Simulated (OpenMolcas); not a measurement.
# Ni⁴⁺ among point charges: CASSCF and CASPT2 levels and susceptibility, part 2 of 2

Aim: the splitting of the states of Ni⁴⁺ in the field of 6 point charges, its lowest levels with spin-orbit coupling and its magnetic susceptibility.

OpenMolcas 26.06; ANO-RCC-VDZP, DKH2, active space 6 electrons in 5 orbitals (3d), orbitals: per spin and parity. Surroundings: 6 point charges of -2 e arranged as a trigonal prism (D3h), 1.92 Å from the ion, with a polar angle of 46.2° against the regular 49.1°.

**7. CASPT2: IPEA 0.25, imaginary shift 0.1 (closed shells correlated: 3s 3p)**

The input, a.inp:

```
>>> COPY JOB001 $Project.JobIph
&CASPT2
Multistate=5 1 2 3 4 5
NoMult
Frozen=5
IPEA=0.25
Imaginary=0.1
MaxIter=60
WThr=0.0 0.3 0.05
PrWF=0.5
NoMix
>>> COPY JOB002 $Project.JobIph
&CASPT2
Multistate=45 1 2 3 4 5 6 7 8 9 10 11 12 13 14 15 16 17 18 19 20 21 22
23 24 25 26 27 28 29 30 31 32 33 34 35 36 37 38 39 40 41 42 43 44 45
NoMult
Frozen=5
IPEA=0.25
Imaginary=0.1
MaxIter=60
WThr=0.0 0.3 0.05
PrWF=0.5
NoMix
>>> COPY JOB003 $Project.JobIph
&CASPT2
Multistate=50 1 2 3 4 5 6 7 8 9 10 11 12 13 14 15 16 17 18 19 20 21 22
23 24 25 26 27 28 29 30 31 32 33 34 35 36 37 38 39 40 41 42 43 44 45 46
47 48 49 50
NoMult
Frozen=5
IPEA=0.25
Imaginary=0.1
MaxIter=60
WThr=0.0 0.3 0.05
PrWF=0.5
NoMix
```

Log:

```text
Orbital specifications:
      -----------------------

      Symmetry species                           1
                                                 a
      Frozen orbitals                            5
      Inactive orbitals                          4
      Active orbitals                            5
      Secondary orbitals                        20
      Deleted orbitals                           0
      Number of basis functions                 34
Type of calculation                        SS-CASPT2
      Fock operator                              state-specific
      IPEA shift                                 0.25
      Real shift                                 0.00
      Imaginary shift                            0.10
      The input orbitals will be transformed to quasi-canonical
Reference energy:       -1528.2510305928
      E2 (Non-variational):      -0.2964474274
      Shift correction:          -0.0000531196
      E2 (Variational):          -0.2965005470
      Total energy:           -1528.5475311398
      Residual norm:              0.0000008265
      Reference weight:           0.96463
      Contributions to the CASPT2 correlation energy
      Active & Virtual Only:         -0.0854897986
      One Inactive Excited:          -0.1475419455
      Two Inactive Excited:          -0.0634156833
Reference energy:       -1528.2510305922
      E2 (Non-variational):      -0.2966068068
      Shift correction:          -0.0000532320
      E2 (Variational):          -0.2966600388
      Total energy:           -1528.5476906310
      Residual norm:              0.0000008271
      Reference weight:           0.96458
      Contributions to the CASPT2 correlation energy
      Active & Virtual Only:         -0.0855092064
      One Inactive Excited:          -0.1475415732
      Two Inactive Excited:          -0.0635560273
::    CASPT2 Root  1     Total energy:  -1528.54753114
::    CASPT2 Root  2     Total energy:  -1528.54769063
::    CASPT2 Root  3     Total energy:  -1528.52112206
::    CASPT2 Root  4     Total energy:  -1528.51741565
::    CASPT2 Root  5     Total energy:  -1528.51741565
Orbital specifications:
      -----------------------

      Symmetry species                           1
                                                 a
      Frozen orbitals                            5
      Inactive orbitals                          4
      Active orbitals                            5
      Secondary orbitals                        20
      Deleted orbitals                           0
      Number of basis functions                 34
Type of calculation                        SS-CASPT2
      Fock operator                              state-specific
      IPEA shift                                 0.25
      Real shift                                 0.00
      Imaginary shift                            0.10
      The input orbitals will be transformed to quasi-canonical
Reference energy:       -1528.1118548761
      E2 (Non-variational):      -0.3002727343
      Shift correction:          -0.0000529781
      E2 (Variational):          -0.3003257124
      Total energy:           -1528.4121805885
      Residual norm:              0.0000002434
      Reference weight:           0.96424
      Contributions to the CASPT2 correlation energy
      Active & Virtual Only:         -0.0846486883
      One Inactive Excited:          -0.1577634332
      Two Inactive Excited:          -0.0578606129
Reference energy:       -1528.1118504137
      E2 (Non-variational):      -0.3002732156
      Shift correction:          -0.0000529844
      E2 (Variational):          -0.3003262000
      Total energy:           -1528.4121766137
      Residual norm:              0.0000002434
      Reference weight:           0.96424
      Contributions to the CASPT2 correlation energy
      Active & Virtual Only:         -0.0846503991
      One Inactive Excited:          -0.1577616792
      Two Inactive Excited:          -0.0578611373
::    CASPT2 Root  1     Total energy:  -1528.41218059
::    CASPT2 Root  2     Total energy:  -1528.41217661
::    CASPT2 Root  3     Total energy:  -1528.41403690
::    CASPT2 Root  4     Total energy:  -1528.41403691
::    CASPT2 Root  5     Total energy:  -1528.41002852
::    CASPT2 Root  6     Total energy:  -1528.41008424
::    CASPT2 Root  7     Total energy:  -1528.41099227
::    CASPT2 Root  8     Total energy:  -1528.40886083
::    CASPT2 Root  9     Total energy:  -1528.40883846
::    CASPT2 Root 10     Total energy:  -1528.39179304
::    CASPT2 Root 11     Total energy:  -1528.39179278
::    CASPT2 Root 12     Total energy:  -1528.40539701
::    CASPT2 Root 13     Total energy:  -1528.40539855
::    CASPT2 Root 14     Total energy:  -1528.40829808
::    CASPT2 Root 15     Total energy:  -1528.39965890
::    CASPT2 Root 16     Total energy:  -1528.39948333
::    CASPT2 Root 17     Total energy:  -1528.39663154
::    CASPT2 Root 18     Total energy:  -1528.39661991
::    CASPT2 Root 19     Total energy:  -1528.38970663
::    CASPT2 Root 20     Total energy:  -1528.38970656
::    CASPT2 Root 21     Total energy:  -1528.38349170
::    CASPT2 Root 22     Total energy:  -1528.37906183
::    CASPT2 Root 23     Total energy:  -1528.37674174
::    CASPT2 Root 24     Total energy:  -1528.37674179
::    CASPT2 Root 25     Total energy:  -1528.37388631
::    CASPT2 Root 26     Total energy:  -1528.37394070
::    CASPT2 Root 27     Total energy:  -1528.37208514
::    CASPT2 Root 28     Total energy:  -1528.37206315
::    CASPT2 Root 29     Total energy:  -1528.36466477
::    CASPT2 Root 30     Total energy:  -1528.36465692
Orbital specifications:
      -----------------------

      Symmetry species                           1
                                                 a
      Frozen orbitals                            5
      Inactive orbitals                          4
      Active orbitals                            5
      Secondary orbitals                        20
      Deleted orbitals                           0
      Number of basis functions                 34
Type of calculation                        SS-CASPT2
      Fock operator                              state-specific
      IPEA shift                                 0.25
      Real shift                                 0.00
      Imaginary shift                            0.10
      The input orbitals will be transformed to quasi-canonical
Reference energy:       -1528.0537519408
      E2 (Non-variational):      -0.3001695827
      Shift correction:          -0.0000543088
      E2 (Variational):          -0.3002238915
      Total energy:           -1528.3539758323
      Residual norm:              0.0000001279
      Reference weight:           0.96425
      Contributions to the CASPT2 correlation energy
      Active & Virtual Only:         -0.0840223941
      One Inactive Excited:          -0.1618145960
      Two Inactive Excited:          -0.0543325926
Reference energy:       -1528.0515269748
      E2 (Non-variational):      -0.3006931370
      Shift correction:          -0.0000538739
      E2 (Variational):          -0.3007470108
      Total energy:           -1528.3522739857
      Residual norm:              0.0000001735
      Reference weight:           0.96416
      Contributions to the CASPT2 correlation energy
      Active & Virtual Only:         -0.0838016123
      One Inactive Excited:          -0.1627275612
      Two Inactive Excited:          -0.0541639634
::    CASPT2 Root  1     Total energy:  -1528.35397583
::    CASPT2 Root  2     Total energy:  -1528.35227399
::    CASPT2 Root  3     Total energy:  -1528.35227373
::    CASPT2 Root  4     Total energy:  -1528.34709526
::    CASPT2 Root  5     Total energy:  -1528.34705822
::    CASPT2 Root  6     Total energy:  -1528.34889403
::    CASPT2 Root  7     Total energy:  -1528.34889099
::    CASPT2 Root  8     Total energy:  -1528.34558281
::    CASPT2 Root  9     Total energy:  -1528.34556753
::    CASPT2 Root 10     Total energy:  -1528.33459306
::    CASPT2 Root 11     Total energy:  -1528.33457971
::    CASPT2 Root 12     Total energy:  -1528.32740605
::    CASPT2 Root 13     Total energy:  -1528.32754754
::    CASPT2 Root 14     Total energy:  -1528.33502927
::    CASPT2 Root 15     Total energy:  -1528.33506609
::    CASPT2 Root 16     Total energy:  -1528.32565166
::    CASPT2 Root 17     Total energy:  -1528.32565059
::    CASPT2 Root 18     Total energy:  -1528.33688521
::    CASPT2 Root 19     Total energy:  -1528.33047080
::    CASPT2 Root 20     Total energy:  -1528.33046938
::    CASPT2 Root 21     Total energy:  -1528.31642633
::    CASPT2 Root 22     Total energy:  -1528.31637700
::    CASPT2 Root 23     Total energy:  -1528.31888825
::    CASPT2 Root 24     Total energy:  -1528.30215859
::    CASPT2 Root 25     Total energy:  -1528.30275724
::    CASPT2 Root 26     Total energy:  -1528.30275726
::    CASPT2 Root 27     Total energy:  -1528.30154665
::    CASPT2 Root 28     Total energy:  -1528.30134211
::    CASPT2 Root 29     Total energy:  -1528.27448652
::    CASPT2 Root 30     Total energy:  -1528.26895209
```

This run took 8.6 s in all on 1 thread of Arm Neoverse V1, shared host.

SS-CASPT2: lowest energy less the reference's lowest, -0.2966 hartree; reference weights 0.956 to 0.966.

Spin-free states, with their symmetry labels:

| state | degeneracy | E (cm-1) | free-ion L (%) |
| --- | --- | --- | --- |
| 5E | 2 | 0 | D (100) |
| 5A1 | 1 | 5814 | D (100) |
| 5E | 2 | 6627 | D (100) |
| 3E | 2 | 29316 | H (75) |
| 3A2 | 1 | 29724 | H (90) |
| 3A1 | 1 | 29724 | H (90) |
| 3A2 | 1 | 29984 | H (85) |
| 3E | 2 | 30190 | H (91) |
| 3E | 2 | 30455 | H (90) |
| 3A2 | 1 | 30576 | P (97) |
| 3E | 2 | 31212 | P (61) |
| 3E | 2 | 32491 | F (94) |
| 3A2 | 1 | 33136 | F (97) |
| 3A1 | 1 | 33139 | F (97) |
| 3E | 2 | 34198 | H (100) |
| 3E | 2 | 34656 | F (57) |
| 3A2 | 1 | 36020 | F (88) |
| 3A1 | 1 | 36992 | G (95) |
| 3E | 2 | 37501 | G (73) |
| 3E | 2 | 38122 | G (90) |
| 3E | 2 | 38526 | G (86) |
| 3A1 | 1 | 40152 | G (89) |
| 3A2 | 1 | 40154 | G (89) |
| 1A1 | 1 | 42498 | I (98) |

With spin-orbit coupling:

```json
{"E (cm-1)": "0", "Degeneracy": "2", "Label": "E", "2S+1": "5", "g": "0.00 0.00 12.00"}
{"E (cm-1)": "420", "Degeneracy": "2", "Label": "", "2S+1": "5", "g": "0.00 0.00 8.01"}
{"E (cm-1)": "840", "Degeneracy": "2", "Label": "E", "2S+1": "5", "g": "0.00 0.00 4.01"}
{"E (cm-1)": "1250", "Degeneracy": "2", "Label": "E", "2S+1": "5", "g": "0.00 0.00 0.01"}
{"E (cm-1)": "1670", "Degeneracy": "1", "Label": "A1", "2S+1": "5", "g": ""}
{"E (cm-1)": "1680", "Degeneracy": "1", "Label": "A2", "2S+1": "5", "g": ""}
{"E (cm-1)": "6130", "Degeneracy": "1", "Label": "A1", "2S+1": "5", "g": ""}
{"E (cm-1)": "6190", "Degeneracy": "2", "Label": "E", "2S+1": "5", "g": "0.00 0.00 3.77"}
{"E (cm-1)": "6380", "Degeneracy": "2", "Label": "E", "2S+1": "5", "g": "0.00 0.00 7.50"}
{"E (cm-1)": "7090", "Degeneracy": "2", "Label": "", "2S+1": "5", "g": "0.00 0.00 9.99"}
{"E (cm-1)": "7620", "Degeneracy": "2", "Label": "E", "2S+1": "5", "g": "0.00 0.00 6.49"}
{"E (cm-1)": "7730", "Degeneracy": "2", "Label": "E", "2S+1": "5", "g": "0.00 0.00 3.25"}
{"E (cm-1)": "7760", "Degeneracy": "1", "Label": "A2", "2S+1": "5", "g": ""}
{"E (cm-1)": "8200", "Degeneracy": "2", "Label": "E", "2S+1": "5", "g": "0.00 0.00 4.97"}
{"E (cm-1)": "8230", "Degeneracy": "1", "Label": "A1", "2S+1": "5", "g": ""}
{"E (cm-1)": "29580", "Degeneracy": "2", "Label": "E", "2S+1": "3", "g": "0.00 0.00 5.98"}
{"E (cm-1)": "29930", "Degeneracy": "2", "Label": "E", "2S+1": "3", "g": "0.00 0.00 2.45"}
{"E (cm-1)": "29980", "Degeneracy": "1", "Label": "A1", "2S+1": "3", "g": ""}
{"E (cm-1)": "30070", "Degeneracy": "2", "Label": "E", "2S+1": "3", "g": "0.00 0.00 9.98"}
{"E (cm-1)": "30410", "Degeneracy": "1", "Label": "A1", "2S+1": "3", "g": ""}
{"E (cm-1)": "30410", "Degeneracy": "1", "Label": "A2", "2S+1": "3", "g": ""}
{"E (cm-1)": "30500", "Degeneracy": "1", "Label": "A1", "2S+1": "3", "g": ""}
{"E (cm-1)": "30500", "Degeneracy": "1", "Label": "A2", "2S+1": "3", "g": ""}
{"E (cm-1)": "30580", "Degeneracy": "1", "Label": "A2", "2S+1": "3", "g": ""}
```

Powder χT (cm³ K/mol): 4.51 at 2 K, 4.52 at 5 K, 4.54 at 10 K, 4.58 at 20 K, 4.68 at 50 K, 4.86 at 100 K, 4.99 at 150 K, 5.08 at 200 K, 5.12 at 250 K, 5.13 at 300 K.

**8. The methods side by side**

A. CASSCF
B. SS-CASPT2, IPEA 0.25, imaginary shift 0.1 (closed shells correlated: 3s 3p)

| method | ground state | first state of that spin (cm-1) | first gap with spin-orbit (cm-1) | χT at 300 K |
| --- | --- | --- | --- | --- |
| A | 5E | 5A1 5590 | 413.7 | 5.14 |
| B | 5E | 5A1 5814 | 417.3 | 5.13 |

**9. Summary of results**

This closing draws on all 2 parts.

```
                                            quantity                                                                        value
                                              method  SS-CASPT2, IPEA 0.25, imaginary shift 0.1 (closed shells correlated: 3s 3p)
                              spin-free ground state                                               5E, 2-fold in its orbital part
first state of the same spin within the active space                                                             5A1 at 5810 cm⁻¹
                                        lowest level                                              2-fold E, g = 0.00, 0.00, 12.00
                                          next level                                                                   417.3 cm⁻¹
                                         χT at 300 K                                                               5.13 cm³ K/mol
                           effective moment at 300 K                                                                      6.41 μB
```

Cost by method:

| method | time of its own steps | time with the reference |
| --- | --- | --- |
| A. CASSCF | 28 s | 28 s |
| B. SS-CASPT2, IPEA 0.25, imaginary shift 0.1, +3s 3p | 8.6 s | 37 s |

Times are of one thread on a shared host.

In words: The spin-free ground state (5E) comes to 100 % from free-ion D terms and keeps the highest spin of the shell. χT at 300 K is 5.13, against 3.01 cm³ K/mol for the spin alone, so orbital moment adds to it. An active space of the d shell alone favours high spin; real ions in strong fields can be low spin. CASPT2 does not keep the components of a term degenerate, and the means are used. The field of point charges can differ much from that of real complexes. With metal d orbitals alone active, the gaps between spin states are rough; where two lie within a few thousand cm-1, their order is open. Point charges carry no covalency, so the field is a model and not that of real ligands.
